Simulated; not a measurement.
# BaTe: energies, forces and stress near the listed structure

Aim: see how energy, forces, stress and gap of BaTe answer to random distortions, further strains and shifts, swapped elements, distortions that keep the symmetry, other functionals. Nothing is relaxed unless a step says so.

Method: DFT PBE, scalar-relativistic, plane waves, PAW.

2 further runs of the same task are left out: 1 that didn't finish, 1 set aside as unsound or not needed.

### 1 The starting structure

It takes space group Fm-3m (No. 225, cubic). The conventional cell has a = 6.820 Å, b = 6.820 Å, c = 6.820 Å, α = 90.00°, β = 90.00°, γ = 90.00°. Ba (site symmetry m-3m) has 6 Te at 3.41 Å as nearest neighbours. Te (site symmetry m-3m) has 6 Ba at 3.41 Å as nearest neighbours.

As a file:

```cif
data_structure
_symmetry_space_group_name_H-M 'P 1'
_symmetry_Int_Tables_number 1
_cell_length_a 4.8225
_cell_length_b 4.8225
_cell_length_c 4.8225
_cell_angle_alpha 60.000
_cell_angle_beta 60.000
_cell_angle_gamma 60.000
_cell_volume 79.30
loop_
_atom_site_label
_atom_site_type_symbol
_atom_site_fract_x
_atom_site_fract_y
_atom_site_fract_z
_atom_site_occupancy
Ba1 Ba 0.00000 0.00000 0.00000 1
Te1 Te 0.50000 0.50000 0.50000 1
```

The structure comes from the Crystallography Open Database.

### 2 A change within the space group

What differs from the listed cell: strain xx, yy, zz, yz, xz, xy = +0.9, +0.9, +0.9, +0.0, +0.0, +0.0 %.

input.yaml reads:

```yaml
crystal:
  lattice:
    - [0.0, 3.4414402, 3.4414402]
    - [3.4414402, 0.0, 3.4414402]
    - [3.4414402, 3.4414402, 0.0]
  atoms:
    - { symbol: Ba, position: [0.0, 0.0, 0.0] }
    - { symbol: Te, position: [0.5, 0.5, 0.5] }
basis:
  ecutwfc: 420
kpoints:
  mp_grid: { grid: [8, 8, 8] }
hamiltonian:
  xc: pbe
scf:
  occupations: { method: gaussian, width: 0.02 }
output:
  forces: true
  stress: true
  eigenvalues: true
```

On the command line:

```
> dft run input.yaml --threads 1 --pin off --max-ram 1331MiB --backend cpu --events-out ev --progress --plain --runs-dir out
```

Output (excerpt; [...] marks lines left out):

```text
Warning: RAYON_NUM_THREADS=1 ignored (pool sized by the plan → 1); use --threads N
[...]
Pseudopotentials: kind: paw
Pseudopotential: Ba, paw, valence charge 10, recommended cutoff 420 eV (normal), Ba.paw
Pseudopotential: Te, paw, valence charge 16, recommended cutoff 420 eV (normal), Te.paw
Functional definition: PBE
[...]
Crystal: 2 atoms, lattice volume = 81.517 Å³
Basis set: ecut = 420 eV, 1639 PW (Γ), exchange–correlation on 72×72×72 points (8 copies of the dense FFT grid, shifted against one another)
Bands: 17, of which v1, the nominal top of the filled ones, is band 13 counted from 1 (12 counted from 0)
Symmetry: 48 space group operations
Space group: Fm-3m (ITA 225), of the structure as read, at distance tolerance 4.3e-5 Å
k-points: 29 of 512
[...]
SCF iter   1: F=—  HF=-12933.087710 eV  |F-HF|=—  |Δ(HF+E_count)|=         —  Δρ=7.60e-4  dr2=1.24e-3  ethr=1.77e-3  ⟨swp⟩=9.8  Hψ=3309  notcnv=0
[...]
SCF iter   6: F=-12933.086942 eV  HF=-12933.086942 eV  |F-HF|=1.93e-10  |Δ(HF+E_count)|=   4.89e-9  Δρ=3.92e-7  dr2=5.57e-11  ethr=1.64e-11  ⟨swp⟩=2.2  Hψ=1860  notcnv=0
[...]
SCF converged after 6 iterations
Free energy (F): -12933.086942 eV
[...]
E sigma→0 (E₀):  -12933.086942 eV
Fermi energy:    7.672786 eV
[...]
--- Forces (eV/Å), atoms counted from 1 ---
  atom   1  Ba    -0.00000000     0.00000000    -0.00000000
  atom   2  Te     0.00000000     0.00000000     0.00000000
[...]
--- Stress (GPa, compression-positive) ---
        2.651264      -0.000000      -0.000000
       -0.000000       2.651264      -0.000000
       -0.000000      -0.000000       2.651264
  P = ⅓ Tr σ = 2.6513 GPa (26.513 kbar)
--- Band table (eV; the first three rows and the last of 29) ---
  k-point 0: bands = ["-28.0004", "-28.0004", "-27.9898", "-27.9898", "-27.9898", "-19.8399", "-5.0097", "-5.0097", "-5.0097", "-2.6700", "6.9261", "6.9261", "6.9261", "9.9101", "9.9101", "9.9101", "10.1201"]
[...]
```

It took 6 s on 1 thread of an x86-64 CPU, shared host; peak memory 0.39 GiB.

### 3 Another functional, on a distorted cell: r2SCAN

Against the listed cell: strain xx, yy, zz, yz, xz, xy = +3.1, +3.1, +3.1, +0.0, +0.0, +0.0 %.

input.yaml reads:

```yaml
crystal:
  lattice:
    - [0.0, 3.5144824, 3.5144824]
    - [3.5144824, 0.0, 3.5144824]
    - [3.5144824, 3.5144824, 0.0]
  atoms:
    - { symbol: Ba, position: [0.0, 0.0, 0.0] }
    - { symbol: Te, position: [0.5, 0.5, 0.5] }
basis:
  ecutwfc: 500
kpoints:
  mp_grid: { grid: [8, 8, 8] }
hamiltonian:
  xc: r2scan
scf:
  occupations: { method: gaussian, width: 0.02 }
output:
  forces: true
  stress: true
  eigenvalues: true
```

On the command line:

```
> dft run input.yaml --threads 1 --pin off --max-ram 1331MiB --backend cpu --events-out ev --progress --plain --runs-dir out
```

Output (excerpt; [...] marks lines left out):

```text
Warning: RAYON_NUM_THREADS=1 ignored (pool sized by the plan → 1); use --threads N
[...]
[... 1 set-up line as earlier in the session ...]
Pseudopotential: Ba, paw, valence charge 10, recommended cutoff 500 eV (meta_gga), Ba.paw
Pseudopotential: Te, paw, valence charge 16, recommended cutoff 500 eV (meta_gga), Te.paw
Functional definition: r2SCAN
[...]
Crystal: 2 atoms, lattice volume = 86.819 Å³
Basis set: ecut = 500 eV, 2229 PW (Γ), exchange–correlation on 160×160×160 points (64 copies of the dense FFT grid, shifted against one another)
Bands: 17, of which v1, the nominal top of the filled ones, is band 13 counted from 1 (12 counted from 0)
[... 1 set-up line as earlier in the session ...]
Space group: Fm-3m (ITA 225), of the structure as read, at distance tolerance 4.4e-5 Å
k-points: 29 of 512
[...]
SCF iter   1: F=—  HF=-12963.484736 eV  |F-HF|=—  |Δ(HF+E_count)|=         —  Δρ=3.08e-3  dr2=1.29e-2  dr2_τ=2.54e-3  ethr=1.77e-3  ⟨swp⟩=9.6  Hψ=3249  notcnv=0
[...]
SCF iter   6: F=-12963.523787 eV  HF=-12963.523787 eV  |F-HF|=9.64e-9  |Δ(HF+E_count)|=   1.74e-7  Δρ=3.41e-6  dr2=7.39e-9  dr2_τ=8.67e-10  ethr=3.85e-10  ⟨swp⟩=6.8  Hψ=2859  notcnv=0
[...]
SCF converged after 6 iterations
Free energy (F): -12963.523787 eV
[...]
E sigma→0 (E₀):  -12963.523787 eV
Fermi energy:    7.033616 eV
[...]
--- Forces (eV/Å), atoms counted from 1 ---
  atom   1  Ba    -0.00000000     0.00000000    -0.00000000
  atom   2  Te     0.00000000     0.00000000     0.00000000
[...]
--- Stress (GPa, compression-positive) ---
        0.459430      -0.000000      -0.000000
       -0.000000       0.459430       0.000000
        0.000000      -0.000000       0.459430
  P = ⅓ Tr σ = 0.4594 GPa (4.594 kbar)
--- Band table (eV; the first three rows and the last of 29) ---
  k-point 0: bands = ["-29.5297", "-29.5297", "-29.5189", "-29.5189", "-29.5189", "-21.6819", "-6.4289", "-6.4289", "-6.4289", "-3.6889", "6.0459", "6.0459", "6.0459", "9.4720", "9.4720", "9.4720", "9.6543"]
[...]
```

It took 15 s on 1 thread of an x86-64 CPU, shared host; peak memory 0.68 GiB.

### 4 A distortion that keeps the symmetry

What differs from the listed cell: strain xx, yy, zz, yz, xz, xy = +4.8, +4.8, +4.8, +0.0, +0.0, +0.0 %.

input.yaml reads:

```yaml
crystal:
  lattice:
    - [0.0, 3.5725547, 3.5725547]
    - [3.5725547, 0.0, 3.5725547]
    - [3.5725547, 3.5725547, 0.0]
  atoms:
    - { symbol: Ba, position: [0.0, 0.0, 0.0] }
    - { symbol: Te, position: [0.5, 0.5, 0.5] }
basis:
  ecutwfc: 420
kpoints:
  mp_grid: { grid: [8, 8, 8] }
hamiltonian:
  xc: pbe
scf:
  occupations: { method: gaussian, width: 0.02 }
output:
  forces: true
  stress: true
  eigenvalues: true
  write_density: true
  write_potential: true
  elf: true
  volumetric_format: npy
```

On the command line:

```
> dft run input.yaml --threads 1 --pin off --max-ram 1331MiB --backend cpu --events-out ev --progress --plain --runs-dir out
```

Output (excerpt; [...] marks lines left out):

```text
Warning: RAYON_NUM_THREADS=1 ignored (pool sized by the plan → 1); use --threads N
[...]
[... 4 set-up lines as earlier in the session ...]
[...]
Crystal: 2 atoms, lattice volume = 91.194 Å³
Basis set: ecut = 420 eV, 1807 PW (Γ), exchange–correlation on 72×72×72 points (8 copies of the dense FFT grid, shifted against one another)
Bands: 17, of which v1, the nominal top of the filled ones, is band 13 counted from 1 (12 counted from 0)
[... 1 set-up line as earlier in the session ...]
Space group: Fm-3m (ITA 225), of the structure as read, at distance tolerance 4.5e-5 Å
k-points: 29 of 512
[...]
SCF iter   1: F=—  HF=-12933.129639 eV  |F-HF|=—  |Δ(HF+E_count)|=         —  Δρ=5.80e-4  dr2=7.78e-4  ethr=1.77e-3  ⟨swp⟩=9.7  Hψ=3279  notcnv=0
[...]
SCF iter   6: F=-12933.129179 eV  HF=-12933.129179 eV  |F-HF|=4.53e-8  |Δ(HF+E_count)|=   3.30e-7  Δρ=4.36e-6  dr2=4.65e-8  ethr=3.85e-10  ⟨swp⟩=7.2  Hψ=3678  notcnv=0
[...]
SCF converged after 6 iterations
Free energy (F): -12933.129179 eV
[...]
E sigma→0 (E₀):  -12933.129179 eV
Fermi energy:    6.633848 eV
[...]
--- Forces (eV/Å), atoms counted from 1 ---
  atom   1  Ba    -0.00000000     0.00000000     0.00000000
  atom   2  Te     0.00000000    -0.00000000     0.00000000
[...]
--- Stress (GPa, compression-positive) ---
       -0.903798       0.000000       0.000000
       -0.000000      -0.903798      -0.000000
        0.000000      -0.000000      -0.903798
  P = ⅓ Tr σ = -0.9038 GPa (-9.038 kbar)
--- Band table (eV; the first three rows and the last of 29) ---
  k-point 0: bands = ["-29.0791", "-29.0791", "-29.0716", "-29.0716", "-29.0716", "-21.3106", "-6.4487", "-6.4487", "-6.4487", "-3.5895", "5.7762", "5.7762", "5.7762", "8.5154", "8.8051", "8.8051", "8.8051"]
[...]
```

Wall time 8.2 s (1 thread of an x86-64 CPU, shared host); peak memory 0.39 GiB.

The maps below are laid out on this run's own conventional cell (a, b, c = 7.145, 7.145, 7.145 Å).

Density in a lattice plane of the grid's cell (edges 7.15 and 7.15 Å, at 0.000 of the third edge), which holds Ba and Te.

Ten even steps from '0' (0.03 e/Å³) to '9' (17.56 e/Å³):
```
000000000014641000000000
000000000000100000000000
000000000000000000000000
000000000000000000000000
000000000000000000000000
000000000000000000000000
000000000000000000000000
100000000000000000000000
641000000000000000000014
962000000000000000000026
641000000000000000000014
100000000000000000000000
000000000000000000000000
000000000000000000000000
000000000000000000000000
000000000000000000000000
000000000000000000000000
000000000000100000000000
000000000014641000000000
000000000026962000000000
```
Columns run along the first of these edges and rows up along the second, over one cell in 24 and 20 even steps from the bottom left corner. Atoms in the plane (fractional): Ba at (0.00, 0.00), Ba at (0.50, 0.50), Te at (0.00, 0.50), Te at (0.50, 0.00).

ELF in the same plane.

Ten even steps from ' ' (0.02) to '@' (0.87):
```
..==@@@@**..::##%%**--      --**%%##::..**@@@@==
@@@@@@%%--  ..**%%##++==--==++##%%**..  --%%@@@@
%%%%##--    ..++%%%%####**####%%%%++..    --##%%
::::..        ::++##############++::        ..::
::::::....      ....::::::::::....      ....::::
########++::        ..::::::..        ::++######
**####%%%%++..    --##%%%%%%##--    ..++%%%%####
--==++##%%**..  --%%@@@@@@@@@@%%--  ..**%%##++==
    --**%%##::..**@@@@==..==@@@@**..::##%%**--  
==  ::++####::::##@@##      ##@@##::::####++::  
    --**%%##::..**@@@@==..==@@@@**..::##%%**--  
--==++##%%**..  --%%@@@@@@@@@@%%--  ..**%%##++==
**####%%%%++..    --##%%%%%%##--    ..++%%%%####
########++::        ..::::::..        ::++######
::::::....      ....::::::::::....      ....::::
::::..        ::++##############++::        ..::
%%%%##--    ..++%%%%####**####%%%%++..    --##%%
@@@@@@%%--  ..**%%##++==--==++##%%**..  --%%@@@@
..==@@@@**..::##%%**--      --**%%##::..**@@@@==
    ##@@##::::####++::  ==  ::++####::::##@@##  
```
Columns run along the first of these edges and rows up along the second, over one cell in 24 and 20 even steps from the bottom left corner. Atoms in the plane (fractional): Ba at (0.00, 0.00), Ba at (0.50, 0.50), Te at (0.00, 0.50), Te at (0.50, 0.00).

Both are smooth fields of the valence electrons: close to the nuclei they are not physical.

Maxima of ELF outside the ion cores: 0.75 beside Te, off the lines to its neighbours, 1.4 Å from Te.

(Continued in part 2 of 2.)
